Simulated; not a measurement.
# Ionisation of Gd: one atom, several choices of relativity

How much does the choice of relativity matter for taking an electron from Gd? Both Gd ([Xe] 4f7 5d1 6s2) and Gd⁺ ([Xe] 4f7 5d1 6s1) are run for each choice.

The numbers are computed with a radial shooting solver on a logarithmic mesh, Libxc functionals (Kohn-Sham, PBE, spin-unpolarised, spherical densities), except any that are marked as measured or tabulated.

**1. The system**

* element: gadolinium (Z = 64)
* charge: 0
* electrons: 64
* configuration: [Xe] 4f7 5d1 6s2
* ion: Gd⁺, [Xe] 4f7 5d1 6s1
* choices: non-relativistic; scalar-relativistic; Dirac, 2j+1 shares; Dirac, low j first; scalar-relativistic, finite nucleus; Dirac, 2j+1 shares, finite nucleus; Dirac, c × 0.85; Dirac, c × 1.25; Dirac, c × 10

**2. non-relativistic: Gd**

Input:

```text
Z 64
configuration [Xe] 4f7 5d1 6s2 6p0 7s0
relativity non-relativistic
functional pbe,pbe
spin unpolarised
nucleus point
```

**3. non-relativistic: Gd⁺**

Input:

```text
Z 64
configuration [Xe] 4f7 5d1 6s1
relativity non-relativistic
functional pbe,pbe
spin unpolarised
nucleus point
```

**4. scalar-relativistic: Gd**

Input:

```text
Z 64
configuration [Xe] 4f7 5d1 6s2 6p0 7s0
relativity scalar-relativistic
functional pbe,pbe
spin unpolarised
nucleus point
c 137.035999084
```

**5. scalar-relativistic: Gd⁺**

Input:

```text
Z 64
configuration [Xe] 4f7 5d1 6s1
relativity scalar-relativistic
functional pbe,pbe
spin unpolarised
nucleus point
c 137.035999084
```

**6. Dirac, 2j+1 shares: Gd**

Input:

```text
Z 64
configuration [Xe] 4f7 5d1 6s2 6p0 7s0
relativity Dirac
functional pbe,pbe
spin unpolarised
j_filling average
nucleus point
c 137.035999084
```

**7. Dirac, 2j+1 shares: Gd⁺**

Input:

```text
Z 64
configuration [Xe] 4f7 5d1 6s1
relativity Dirac
functional pbe,pbe
spin unpolarised
j_filling average
nucleus point
c 137.035999084
```

**8. Dirac, low j first: Gd**

Input:

```text
Z 64
configuration [Xe] 4f7 5d1 6s2 6p0 7s0
relativity Dirac
functional pbe,pbe
spin unpolarised
j_filling energy
nucleus point
c 137.035999084
```

**9. Dirac, low j first: Gd⁺**

Input:

```text
Z 64
configuration [Xe] 4f7 5d1 6s1
relativity Dirac
functional pbe,pbe
spin unpolarised
j_filling energy
nucleus point
c 137.035999084
```

**10. scalar-relativistic, finite nucleus: Gd**

Input:

```text
Z 64
configuration [Xe] 4f7 5d1 6s2 6p0 7s0
relativity scalar-relativistic
functional pbe,pbe
spin unpolarised
nucleus finite rms 5.1569 fm
c 137.035999084
```

**11. scalar-relativistic, finite nucleus: Gd⁺**

Input:

```text
Z 64
configuration [Xe] 4f7 5d1 6s1
relativity scalar-relativistic
functional pbe,pbe
spin unpolarised
nucleus finite rms 5.1569 fm
c 137.035999084
```

**12. Dirac, 2j+1 shares, finite nucleus: Gd**

Input:

```text
Z 64
configuration [Xe] 4f7 5d1 6s2 6p0 7s0
relativity Dirac
functional pbe,pbe
spin unpolarised
j_filling average
nucleus finite rms 5.1569 fm
c 137.035999084
```

**13. Dirac, 2j+1 shares, finite nucleus: Gd⁺**

Changes since step 12:

```diff
@@ -1,3 +1,3 @@
 Z 64
-configuration [Xe] 4f7 5d1 6s2 6p0 7s0
+configuration [Xe] 4f7 5d1 6s1
 relativity Dirac
```

**14. Dirac, c × 0.85: Gd**

Input:

```text
Z 64
configuration [Xe] 4f7 5d1 6s2 6p0 7s0
relativity Dirac
functional pbe,pbe
spin unpolarised
j_filling average
nucleus point
c 116.4806
```

**15. Dirac, c × 0.85: Gd⁺**

Input:

```text
Z 64
configuration [Xe] 4f7 5d1 6s1
relativity Dirac
functional pbe,pbe
spin unpolarised
j_filling average
nucleus point
c 116.4806
```

**16. Dirac, c × 1.25: Gd**

Input:

```text
Z 64
configuration [Xe] 4f7 5d1 6s2 6p0 7s0
relativity Dirac
functional pbe,pbe
spin unpolarised
j_filling average
nucleus point
c 171.295
```

**17. Dirac, c × 1.25: Gd⁺**

Input:

```text
Z 64
configuration [Xe] 4f7 5d1 6s1
relativity Dirac
functional pbe,pbe
spin unpolarised
j_filling average
nucleus point
c 171.295
```

**18. Dirac, c × 10: Gd**

Input:

```text
Z 64
configuration [Xe] 4f7 5d1 6s2 6p0 7s0
relativity Dirac
functional pbe,pbe
spin unpolarised
j_filling average
nucleus point
c 1370.35999
```

**19. Dirac, c × 10: Gd⁺**

Input:

```text
Z 64
configuration [Xe] 4f7 5d1 6s1
relativity Dirac
functional pbe,pbe
spin unpolarised
j_filling average
nucleus point
c 1370.35999
```

Q: Predict the outcome of this session. Wanted: for each run, relativity; E(Gd); Δ-SCF; −ε(HOMO); <r> HOMO; error.

The runs gave:

```
                         relativity  E(Gd) (hartree)  Δ-SCF (eV)  −ε(HOMO) (eV)  <r> HOMO (bohr)  error (eV)
                   non-relativistic      -10823.1986       6.168          3.300            2.680       +0.02
                scalar-relativistic      -11271.1198       6.645          2.533            2.848       +0.50
                 Dirac, 2j+1 shares      -11280.0946       6.646          2.428            2.895       +0.50
                 Dirac, low j first      -11280.1836       6.617          2.637            2.803       +0.47
scalar-relativistic, finite nucleus      -11270.2583       6.645          2.534            2.848       +0.49
 Dirac, 2j+1 shares, finite nucleus      -11279.2279       6.645          2.428            2.894       +0.50
                    Dirac, c × 0.85      -11487.3863       6.890          2.111            2.994       +0.74
                    Dirac, c × 1.25      -11103.4385       6.452          2.734            2.811       +0.30
                      Dirac, c × 10      -10827.2903       6.172          3.291            2.681       +0.02
```

**Reading.** The NIST Atomic Spectra Database lists 6.150 eV (measured). Nearest is non-relativistic (+0.02 eV off), farthest Dirac, 2j+1 shares (+0.50 eV). A non-relativistic run comes nearest only by cancelling errors. Runs with a scaled speed of light are not ranked. The ionisation energies span 0.72 eV, the total energies of Gd 18073 eV (scaled speeds of light included): most of the change in the total cancels in the difference. From the non-relativistic level to Dirac, 2j+1 shares, finite nucleus the 1s level goes from -47079 to -50042 eV and the ionisation energy moves by +0.48 eV. Levels marked c × scale the speed of light and are no model of nature. Spin polarisation and multiplet splitting of open shells are left out at every level.

**Sources of the measured values.**

From NIST Atomic Spectra Database: ionisation energy of Gd 6.1498 eV.

Run times: 18 timed runs behind this needed 0.17 to 0.29 s of wall time each (median 0.24 s), on one thread (processor not recorded).
